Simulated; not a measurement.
# BAsH (quartet): PBE, BLYP, r2SCAN, B97M-V, PBE0, B3LYP over vertical spin and charge gaps, def2-QZVPP

Aim: run BAsH (quartet) with these functionals over vertical spin and charge gaps, and hold them against the top wave-function level at the same points.

Method: def2-QZVPP, all electrons in the functionals; program: unnamed code, Gaussian basis.

The runs, in order: PBE, BLYP, r2SCAN, B97M-V, PBE0, B3LYP, at charge 0, quartet; charge 0, doublet; charge 0, sextet; charge 1, triplet; charge 1, quintet.

10 further runs of the same task are left out: 10 set aside as unsound or not needed. Runs told in other sessions of the task aren't counted.

### Step 1. What is computed

The geometry is a PBE0/def2-TZVP stationary point (not a proven minimum). No spin-orbit coupling is included. The filled d shell of As may be among the frozen orbitals whatever the setting's name suggests.

3 atoms, charge 0, spin multiplicity 4.

Atoms are counted from 1 here; the program's logs count them from 0.

Bond lengths: B1–As2 1.980 Å, As2–H3 1.547 Å. Angles: B1–As2–H3 99.4°.

Coordinates:

```
B     0.00000    0.07001    1.73499
As    0.00000   -0.03003   -0.24268
H     0.00000    1.48160   -0.57089
```

No dispersion term is added; B97M-V holds VV10 nonlocal correlation. B3LYP takes the VWN-RPA correlation.

The geometry shown and the zero of energy belong to the point charge 0, quartet. The yardstick, RCCSD(T), and other wave-function levels (R restricted, U unrestricted, valence and pair active spaces) come from earlier runs.

### Step 2. PBE, charge 0, quartet

in.yaml reads:

```yaml
crystal:
  periodic: [false, false, false]
  atoms:
    - {symbol: B, position_ang: [0.000000, 0.070014, 1.734991]}
    - {symbol: As, position_ang: [0.000000, -0.030035, -0.242675]}
    - {symbol: H, position_ang: [0.000000, 1.481599, -0.570889]}
basis:
  gaussian: {orbitals: "def2-QZVPP.json"}
magnetization: {spin_polarized: true, initial_magnetization: 3}
hamiltonian: {xc: {name: PBE}}
output: {orbitals: {seedname: orbitals}}
```

The run is started by

```bash
dft run in.yaml --threads 1 --pin off --events-out ev --progress --plain --max-ram 2393MiB
```

Log (excerpt; [...] marks lines left out):

```text
Functional definition: PBE
  name "PBE"
  cite "Perdew, Burke & Ernzerhof, Phys. Rev. Lett. 77, 3865 (1996) doi:10.1103/PhysRevLett.77.3865"
  parent pbe
[...]
746 factors; their error is unknown
[...]
mean field -61519.71776112 eV, -2260.8079281588 hartree, gradient 3.5e-5 eV, S^2 3.753087; 4 other end points of the search recorded, 0 dependent functions left out
reference -61519.71780118 eV, -2260.8079296308 hartree; 21, 18 occupied and 155, 158 virtual orbitals, 746 factors
Total energy: -61519.71780118 eV, -2260.8079296308 hartree
```

It took 10 s on 1 thread of Arm Neoverse V2, shared host; peak memory 0.3 GiB.

From the report: ⟨S²⟩ of the determinant 3.753 (pure quartet: 3.75).

### Step 3. PBE, charge 0, doublet

Edit in.yaml of step 2 so:

```diff
@@ -8,3 +8,3 @@
   gaussian: {orbitals: "def2-QZVPP.json"}
-magnetization: {spin_polarized: true, initial_magnetization: 3}
+magnetization: {spin_polarized: true, initial_magnetization: 1}
 hamiltonian: {xc: {name: PBE}}
```

The command is unchanged.

Log (excerpt; [...] marks lines left out):

```text
Functional definition: PBE
  name "PBE"
  cite "Perdew, Burke & Ernzerhof, Phys. Rev. Lett. 77, 3865 (1996) doi:10.1103/PhysRevLett.77.3865"
  parent pbe
[...]
746 factors; their error is unknown
[...]
mean field -61521.20165582 eV, -2260.8624602831 hartree, gradient 3.2e-5 eV, S^2 0.762999; 11 other end points of the search recorded, 0 dependent functions left out
reference -61521.20169100 eV, -2260.8624615760 hartree; 20, 19 occupied and 156, 157 virtual orbitals, 746 factors
Total energy: -61521.20169100 eV, -2260.8624615760 hartree
```

Run time: 21 s. Hardware: 1 thread of Arm Neoverse V2, shared host; peak memory 0.32 GiB.

From the report: ⟨S²⟩ of the determinant 0.763 (pure doublet: 0.75).

From charge 0, quartet: -143.2 kJ/mol.

### Step 4. PBE, charge 0, sextet

Edit in.yaml of step 3 so:

```diff
@@ -8,3 +8,3 @@
   gaussian: {orbitals: "def2-QZVPP.json"}
-magnetization: {spin_polarized: true, initial_magnetization: 1}
+magnetization: {spin_polarized: true, initial_magnetization: 5}
 hamiltonian: {xc: {name: PBE}}
```

Same command.

Log (excerpt; [...] marks lines left out):

```text
Functional definition: PBE
  name "PBE"
  cite "Perdew, Burke & Ernzerhof, Phys. Rev. Lett. 77, 3865 (1996) doi:10.1103/PhysRevLett.77.3865"
  parent pbe
[...]
746 factors; their error is unknown
[...]
mean field -61515.38013199 eV, -2260.6485232285 hartree, gradient 2.5e-5 eV, S^2 8.752671; 3 other end points of the search recorded, 0 dependent functions left out
reference -61515.38017203 eV, -2260.6485246997 hartree; 22, 17 occupied and 154, 159 virtual orbitals, 746 factors
Total energy: -61515.38017203 eV, -2260.6485246997 hartree
```

Wall time 9 s (1 thread of Arm Neoverse V2, shared host); peak memory 0.3 GiB.

From the report: ⟨S²⟩ of the determinant 8.753 (pure sextet: 8.75).

From charge 0, quartet: +418.5 kJ/mol.

### Step 5. PBE, charge 1, triplet

Edit in.yaml of step 4 so:

```diff
@@ -8,3 +8,4 @@
   gaussian: {orbitals: "def2-QZVPP.json"}
-magnetization: {spin_polarized: true, initial_magnetization: 5}
+total_charge: 1
+magnetization: {spin_polarized: true, initial_magnetization: 2}
 hamiltonian: {xc: {name: PBE}}
```

The command is unchanged.

Log (excerpt; [...] marks lines left out):

```text
Functional definition: PBE
  name "PBE"
  cite "Perdew, Burke & Ernzerhof, Phys. Rev. Lett. 77, 3865 (1996) doi:10.1103/PhysRevLett.77.3865"
  parent pbe
[...]
746 factors; their error is unknown
[...]
mean field -61512.34856995 eV, -2260.5371153783 hartree, gradient 1.9e-5 eV, S^2 2.004396; 0 other end points of the search recorded, 0 dependent functions left out
reference -61512.34861177 eV, -2260.5371169152 hartree; 20, 18 occupied and 156, 158 virtual orbitals, 746 factors
Total energy: -61512.34861177 eV, -2260.5371169152 hartree
```

Wall time 4.3 s (1 thread of Arm Neoverse V2, shared host).

From the report: ⟨S²⟩ of the determinant 2.004 (pure triplet: 2.00).

From charge 0, quartet: +711.0 kJ/mol.

### Step 6. PBE, charge 1, quintet

Edit in.yaml of step 5 so:

```diff
@@ -9,3 +9,3 @@
 total_charge: 1
-magnetization: {spin_polarized: true, initial_magnetization: 2}
+magnetization: {spin_polarized: true, initial_magnetization: 4}
 hamiltonian: {xc: {name: PBE}}
```

Same command.

Log (excerpt; [...] marks lines left out):

```text
Functional definition: PBE
  name "PBE"
  cite "Perdew, Burke & Ernzerhof, Phys. Rev. Lett. 77, 3865 (1996) doi:10.1103/PhysRevLett.77.3865"
  parent pbe
[...]
746 factors; their error is unknown
[...]
mean field -61508.93257676 eV, -2260.4115799442 hartree, gradient 5.9e-5 eV, S^2 6.002100; 3 other end points of the search recorded, 0 dependent functions left out
reference -61508.93262384 eV, -2260.4115816742 hartree; 21, 17 occupied and 155, 159 virtual orbitals, 746 factors
Total energy: -61508.93262384 eV, -2260.4115816742 hartree
```

It took 9 s on 1 thread of Arm Neoverse V2, shared host; peak memory 0.3 GiB.

From the report: ⟨S²⟩ of the determinant 6.002 (pure quintet: 6.00).

From charge 0, quartet: +1040.6 kJ/mol.

### Step 7. BLYP, charge 0, quartet

Edit in.yaml of step 6 so:

```diff
@@ -8,5 +8,3 @@
   gaussian: {orbitals: "def2-QZVPP.json"}
-total_charge: 1
-magnetization: {spin_polarized: true, initial_magnetization: 4}
-hamiltonian: {xc: {name: PBE}}
-output: {orbitals: {seedname: orbitals}}
+magnetization: {spin_polarized: true, initial_magnetization: 3}
+hamiltonian: {xc: {name: BLYP}}
```

Same command.

Log (excerpt; [...] marks lines left out):

```text
Functional definition: BLYP
  name "BLYP"
  cite "Becke, Phys. Rev. A 38, 3098 (1988) doi:10.1103/PhysRevA.38.3098"
  cite "Lee, Yang & Parr, Phys. Rev. B 37, 785 (1988) doi:10.1103/PhysRevB.37.785"
[...]
746 factors; their error is unknown
[...]
mean field -61531.06159722 eV, -2261.2248064464 hartree, gradient 7.5e-6 eV, S^2 3.753024; 4 other end points of the search recorded, 0 dependent functions left out
reference -61531.06186808 eV, -2261.2248164003 hartree; 21, 18 occupied and 155, 158 virtual orbitals, 746 factors
Total energy: -61531.06186808 eV, -2261.2248164003 hartree
```

Wall time 11 s (1 thread of Arm Neoverse V2, shared host); peak memory 0.3 GiB.

From the report: ⟨S²⟩ of the determinant 3.753 (pure quartet: 3.75).

### Step 8. BLYP, charge 0, doublet

Edit in.yaml of step 7 so:

```diff
@@ -8,3 +8,3 @@
   gaussian: {orbitals: "def2-QZVPP.json"}
-magnetization: {spin_polarized: true, initial_magnetization: 3}
+magnetization: {spin_polarized: true, initial_magnetization: 1}
 hamiltonian: {xc: {name: BLYP}}
```

Same command.

Log (excerpt; [...] marks lines left out):

```text
Functional definition: BLYP
  name "BLYP"
  cite "Becke, Phys. Rev. A 38, 3098 (1988) doi:10.1103/PhysRevA.38.3098"
  cite "Lee, Yang & Parr, Phys. Rev. B 37, 785 (1988) doi:10.1103/PhysRevB.37.785"
[...]
746 factors; their error is unknown
[...]
mean field -61532.68147455 eV, -2261.2843358401 hartree, gradient 2.9e-5 eV, S^2 0.758161; 10 other end points of the search recorded, 0 dependent functions left out
reference -61532.68173926 eV, -2261.2843455683 hartree; 20, 19 occupied and 156, 157 virtual orbitals, 746 factors
Total energy: -61532.68173926 eV, -2261.2843455683 hartree
```

Run time: 26 s. Hardware: 1 thread of Arm Neoverse V2, shared host; peak memory 0.36 GiB.

From the report: ⟨S²⟩ of the determinant 0.758 (pure doublet: 0.75).

From charge 0, quartet: -156.3 kJ/mol.

### Step 9. BLYP, charge 0, sextet

Edit in.yaml of step 8 so:

```diff
@@ -8,3 +8,3 @@
   gaussian: {orbitals: "def2-QZVPP.json"}
-magnetization: {spin_polarized: true, initial_magnetization: 1}
+magnetization: {spin_polarized: true, initial_magnetization: 5}
 hamiltonian: {xc: {name: BLYP}}
```

Launched as before.

Log (excerpt; [...] marks lines left out):

```text
Functional definition: BLYP
  name "BLYP"
  cite "Becke, Phys. Rev. A 38, 3098 (1988) doi:10.1103/PhysRevA.38.3098"
  cite "Lee, Yang & Parr, Phys. Rev. B 37, 785 (1988) doi:10.1103/PhysRevB.37.785"
[...]
746 factors; their error is unknown
[...]
mean field -61526.37066151 eV, -2261.0524177386 hartree, gradient 5.2e-5 eV, S^2 8.752212; 3 other end points of the search recorded, 0 dependent functions left out
reference -61526.37092604 eV, -2261.0524274599 hartree; 22, 17 occupied and 154, 159 virtual orbitals, 746 factors
Total energy: -61526.37092604 eV, -2261.0524274599 hartree
```

Wall time 9.5 s (1 thread of Arm Neoverse V2, shared host); peak memory 0.3 GiB.

From the report: ⟨S²⟩ of the determinant 8.752 (pure sextet: 8.75).

From charge 0, quartet: +452.6 kJ/mol.

### Step 10. BLYP, charge 1, triplet

Edit in.yaml of step 9 so:

```diff
@@ -8,3 +8,4 @@
   gaussian: {orbitals: "def2-QZVPP.json"}
-magnetization: {spin_polarized: true, initial_magnetization: 5}
+total_charge: 1
+magnetization: {spin_polarized: true, initial_magnetization: 2}
 hamiltonian: {xc: {name: BLYP}}
```

The command is unchanged.

Log (excerpt; [...] marks lines left out):

```text
Functional definition: BLYP
  name "BLYP"
  cite "Becke, Phys. Rev. A 38, 3098 (1988) doi:10.1103/PhysRevA.38.3098"
  cite "Lee, Yang & Parr, Phys. Rev. B 37, 785 (1988) doi:10.1103/PhysRevB.37.785"
[...]
746 factors; their error is unknown
[...]
mean field -61523.92499575 eV, -2260.9625411798 hartree, gradient 3.8e-5 eV, S^2 2.003286; 0 other end points of the search recorded, 0 dependent functions left out
reference -61523.92527671 eV, -2260.9625515048 hartree; 20, 18 occupied and 156, 158 virtual orbitals, 746 factors
Total energy: -61523.92527671 eV, -2260.9625515048 hartree
```

Wall time 4.8 s (1 thread of Arm Neoverse V2, shared host).

From the report: ⟨S²⟩ of the determinant 2.003 (pure triplet: 2.00).

From charge 0, quartet: +688.6 kJ/mol.

### Step 11. BLYP, charge 1, quintet

Edit in.yaml of step 10 so:

```diff
@@ -9,3 +9,3 @@
 total_charge: 1
-magnetization: {spin_polarized: true, initial_magnetization: 2}
+magnetization: {spin_polarized: true, initial_magnetization: 4}
 hamiltonian: {xc: {name: BLYP}}
```

The command is unchanged.

Log (excerpt; [...] marks lines left out):

```text
Functional definition: BLYP
  name "BLYP"
  cite "Becke, Phys. Rev. A 38, 3098 (1988) doi:10.1103/PhysRevA.38.3098"
  cite "Lee, Yang & Parr, Phys. Rev. B 37, 785 (1988) doi:10.1103/PhysRevB.37.785"
[...]
746 factors; their error is unknown
[...]
mean field -61520.26790092 eV, -2260.8281454237 hartree, gradient 4.6e-5 eV, S^2 6.002212; 4 other end points of the search recorded, 0 dependent functions left out
reference -61520.26818623 eV, -2260.8281559086 hartree; 21, 17 occupied and 155, 159 virtual orbitals, 746 factors
Total energy: -61520.26818623 eV, -2260.8281559086 hartree
```

Run time: 12 s. Hardware: 1 thread of Arm Neoverse V2, shared host; peak memory 0.3 GiB.

From the report: ⟨S²⟩ of the determinant 6.002 (pure quintet: 6.00).

From charge 0, quartet: +1041.4 kJ/mol.

### Step 12. r2SCAN, charge 0, quartet

Edit in.yaml of step 11 so:

```diff
@@ -8,4 +8,3 @@
   gaussian: {orbitals: "def2-QZVPP.json"}
-total_charge: 1
-magnetization: {spin_polarized: true, initial_magnetization: 4}
-hamiltonian: {xc: {name: BLYP}}
+magnetization: {spin_polarized: true, initial_magnetization: 3}
+hamiltonian: {xc: {name: r2SCAN}}
```

Same command.

Log (excerpt; [...] marks lines left out):

```text
Functional definition: r2SCAN
  name "r2SCAN"
  cite "Furness, Kaplan, Ning, Perdew & Sun, J. Phys. Chem. Lett. 11, 8208 (2020) doi:10.1021/acs.jpclett.0c02405"
  cite "Furness, Kaplan, Ning, Perdew & Sun, J. Phys. Chem. Lett. 11, 9248 (2020) doi:10.1021/acs.jpclett.0c03077"
  parent r2scan
[...]
746 factors; their error is unknown
[...]
mean field -61529.38317707 eV, -2261.1631256435 hartree, gradient 1.6e-5 eV, S^2 3.757518; 4 other end points of the search recorded, 0 dependent functions left out
reference -61529.38319373 eV, -2261.1631262556 hartree; 21, 18 occupied and 155, 158 virtual orbitals, 746 factors
Total energy: -61529.38319373 eV, -2261.1631262556 hartree
```

Wall time 24 s (1 thread of Arm Neoverse V2, shared host); peak memory 0.34 GiB.

From the report: ⟨S²⟩ of the determinant 3.758 (pure quartet: 3.75).

### Step 13. r2SCAN, charge 0, doublet

Edit in.yaml of step 12 so:

```diff
@@ -8,3 +8,3 @@
   gaussian: {orbitals: "def2-QZVPP.json"}
-magnetization: {spin_polarized: true, initial_magnetization: 3}
+magnetization: {spin_polarized: true, initial_magnetization: 1}
 hamiltonian: {xc: {name: r2SCAN}}
```

Launched as before.

Log (excerpt; [...] marks lines left out):

```text
Functional definition: r2SCAN
  name "r2SCAN"
  cite "Furness, Kaplan, Ning, Perdew & Sun, J. Phys. Chem. Lett. 11, 8208 (2020) doi:10.1021/acs.jpclett.0c02405"
  cite "Furness, Kaplan, Ning, Perdew & Sun, J. Phys. Chem. Lett. 11, 9248 (2020) doi:10.1021/acs.jpclett.0c03077"
  parent r2scan
[...]
746 factors; their error is unknown
[...]
mean field -61530.66386696 eV, -2261.2101901290 hartree, gradient 4.6e-5 eV, S^2 0.798892; 8 other end points of the search recorded, 0 dependent functions left out
reference -61530.66388235 eV, -2261.2101906942 hartree; 20, 19 occupied and 156, 157 virtual orbitals, 746 factors
Total energy: -61530.66388235 eV, -2261.2101906942 hartree
```

Run time: 32 s. Hardware: 1 thread of Arm Neoverse V2, shared host; peak memory 0.34 GiB.

From the report: ⟨S²⟩ of the determinant 0.799 (pure doublet: 0.75).

From charge 0, quartet: -123.6 kJ/mol.

### Step 14. r2SCAN, charge 0, sextet

Edit in.yaml of step 13 so:

```diff
@@ -8,3 +8,3 @@
   gaussian: {orbitals: "def2-QZVPP.json"}
-magnetization: {spin_polarized: true, initial_magnetization: 1}
+magnetization: {spin_polarized: true, initial_magnetization: 5}
 hamiltonian: {xc: {name: r2SCAN}}
```

Launched as before.

Log (excerpt; [...] marks lines left out):

```text
Functional definition: r2SCAN
  name "r2SCAN"
  cite "Furness, Kaplan, Ning, Perdew & Sun, J. Phys. Chem. Lett. 11, 8208 (2020) doi:10.1021/acs.jpclett.0c02405"
  cite "Furness, Kaplan, Ning, Perdew & Sun, J. Phys. Chem. Lett. 11, 9248 (2020) doi:10.1021/acs.jpclett.0c03077"
  parent r2scan
[...]
746 factors; their error is unknown
[...]
mean field -61525.24203719 eV, -2261.0109415597 hartree, gradient 5.6e-5 eV, S^2 8.755878; 0 other end points of the search recorded, 0 dependent functions left out
reference -61525.24205396 eV, -2261.0109421760 hartree; 22, 17 occupied and 154, 159 virtual orbitals, 746 factors
Total energy: -61525.24205396 eV, -2261.0109421760 hartree
```

It took 11 s on 1 thread of Arm Neoverse V2, shared host.

From the report: ⟨S²⟩ of the determinant 8.756 (pure sextet: 8.75).

From charge 0, quartet: +399.6 kJ/mol.

### Step 15. r2SCAN, charge 1, triplet

Edit in.yaml of step 14 so:

```diff
@@ -8,3 +8,4 @@
   gaussian: {orbitals: "def2-QZVPP.json"}
-magnetization: {spin_polarized: true, initial_magnetization: 5}
+total_charge: 1
+magnetization: {spin_polarized: true, initial_magnetization: 2}
 hamiltonian: {xc: {name: r2SCAN}}
```

Same command.

Log (excerpt; [...] marks lines left out):

```text
Functional definition: r2SCAN
  name "r2SCAN"
  cite "Furness, Kaplan, Ning, Perdew & Sun, J. Phys. Chem. Lett. 11, 8208 (2020) doi:10.1021/acs.jpclett.0c02405"
  cite "Furness, Kaplan, Ning, Perdew & Sun, J. Phys. Chem. Lett. 11, 9248 (2020) doi:10.1021/acs.jpclett.0c03077"
  parent r2scan
[...]
746 factors; their error is unknown
[...]
mean field -61521.86716135 eV, -2260.8869171603 hartree, gradient 9.0e-6 eV, S^2 2.008542; 0 other end points of the search recorded, 0 dependent functions left out
reference -61521.86717643 eV, -2260.8869177144 hartree; 20, 18 occupied and 156, 158 virtual orbitals, 746 factors
Total energy: -61521.86717643 eV, -2260.8869177144 hartree
```

Run time: 11 s. Hardware: 1 thread of Arm Neoverse V2, shared host; peak memory 0.31 GiB.

From the report: ⟨S²⟩ of the determinant 2.009 (pure triplet: 2.00).

From charge 0, quartet: +725.2 kJ/mol.

### Step 16. r2SCAN, charge 1, quintet

Edit in.yaml of step 15 so:

```diff
@@ -9,3 +9,3 @@
 total_charge: 1
-magnetization: {spin_polarized: true, initial_magnetization: 2}
+magnetization: {spin_polarized: true, initial_magnetization: 4}
 hamiltonian: {xc: {name: r2SCAN}}
```

Same command.

Log (excerpt; [...] marks lines left out):

```text
Functional definition: r2SCAN
  name "r2SCAN"
  cite "Furness, Kaplan, Ning, Perdew & Sun, J. Phys. Chem. Lett. 11, 8208 (2020) doi:10.1021/acs.jpclett.0c02405"
  cite "Furness, Kaplan, Ning, Perdew & Sun, J. Phys. Chem. Lett. 11, 9248 (2020) doi:10.1021/acs.jpclett.0c03077"
  parent r2scan
[...]
746 factors; their error is unknown
[...]
mean field -61518.68110572 eV, -2260.7698317755 hartree, gradient 1.4e-5 eV, S^2 6.004548; 4 other end points of the search recorded, 0 dependent functions left out
reference -61518.68112272 eV, -2260.7698324000 hartree; 21, 17 occupied and 155, 159 virtual orbitals, 746 factors
Total energy: -61518.68112272 eV, -2260.7698324000 hartree
```

Run time: 23 s. Hardware: 1 thread of Arm Neoverse V2, shared host; peak memory 0.34 GiB.

From the report: ⟨S²⟩ of the determinant 6.005 (pure quintet: 6.00).

From charge 0, quartet: +1032.6 kJ/mol.

### Step 17. B97M-V, charge 0, quartet

Edit in.yaml of step 16 so:

```diff
@@ -8,4 +8,3 @@
   gaussian: {orbitals: "def2-QZVPP.json"}
-total_charge: 1
-magnetization: {spin_polarized: true, initial_magnetization: 4}
-hamiltonian: {xc: {name: r2SCAN}}
+magnetization: {spin_polarized: true, initial_magnetization: 3}
+hamiltonian: {xc: {name: B97M-V}}
```

Same command.

Log (excerpt; [...] marks lines left out):

```text
Functional definition: B97M-V
  name "B97M-V"
  cite "Mardirossian & Head-Gordon, J. Chem. Phys. 142, 074111 (2015) doi:10.1063/1.4907719"
  cite "Becke, J. Chem. Phys. 107, 8554 (1997) doi:10.1063/1.475007"
  cite "Vydrov & Van Voorhis, J. Chem. Phys. 133, 244103 (2010) doi:10.1063/1.3521275"
  # Of w^i u^j: cxij and so on, Table III.
[...]
  gx(w, u) = cx00 + cx01*u + cx02*u^2 + (cx10 + cx11*u)*w
[...]
  gos(w, u) = cos00 + cos01*u + cos03*u^3 + cos10*w + cos32*w^3*u^2
[...]
      + integral(e_c_pw_mod_opposite_spin*gos(b97_w_opposite, b97_u_opposite)) + vv10(b, c)
746 factors; their error is unknown
[...]
mean field -61518.95019216 eV, -2260.7797205198 hartree, gradient 1.5e-5 eV, S^2 3.755990; 4 other end points of the search recorded, 0 dependent functions left out
reference -61518.95024899 eV, -2260.7797226084 hartree; 21, 18 occupied and 155, 158 virtual orbitals, 746 factors
Total energy: -61518.95024899 eV, -2260.7797226084 hartree
```

It took 42 s on 1 thread of Arm Neoverse V2, shared host; peak memory 0.39 GiB.

From the report: ⟨S²⟩ of the determinant 3.756 (pure quartet: 3.75).

### Step 18. B97M-V, charge 0, doublet

Edit in.yaml of step 17 so:

```diff
@@ -8,3 +8,3 @@
   gaussian: {orbitals: "def2-QZVPP.json"}
-magnetization: {spin_polarized: true, initial_magnetization: 3}
+magnetization: {spin_polarized: true, initial_magnetization: 1}
 hamiltonian: {xc: {name: B97M-V}}
```

Same command.

Log (excerpt; [...] marks lines left out):

```text
Functional definition: B97M-V
  name "B97M-V"
  cite "Mardirossian & Head-Gordon, J. Chem. Phys. 142, 074111 (2015) doi:10.1063/1.4907719"
  cite "Becke, J. Chem. Phys. 107, 8554 (1997) doi:10.1063/1.475007"
  cite "Vydrov & Van Voorhis, J. Chem. Phys. 133, 244103 (2010) doi:10.1063/1.3521275"
  # Of w^i u^j: cxij and so on, Table III.
[...]
  gx(w, u) = cx00 + cx01*u + cx02*u^2 + (cx10 + cx11*u)*w
[...]
  gos(w, u) = cos00 + cos01*u + cos03*u^3 + cos10*w + cos32*w^3*u^2
[...]
      + integral(e_c_pw_mod_opposite_spin*gos(b97_w_opposite, b97_u_opposite)) + vv10(b, c)
746 factors; their error is unknown
[...]
mean field -61520.31453963 eV, -2260.8298593644 hartree, gradient 3.1e-5 eV, S^2 0.788307; 6 other end points of the search recorded, 0 dependent functions left out
reference -61520.31459152 eV, -2260.8298612713 hartree; 20, 19 occupied and 156, 157 virtual orbitals, 746 factors
Total energy: -61520.31459152 eV, -2260.8298612713 hartree
```

It took 72 s on 1 thread of Arm Neoverse V2, shared host; peak memory 0.43 GiB.

From the report: ⟨S²⟩ of the determinant 0.788 (pure doublet: 0.75).

From charge 0, quartet: -131.6 kJ/mol.

(Part 1 of 2 ends here.)
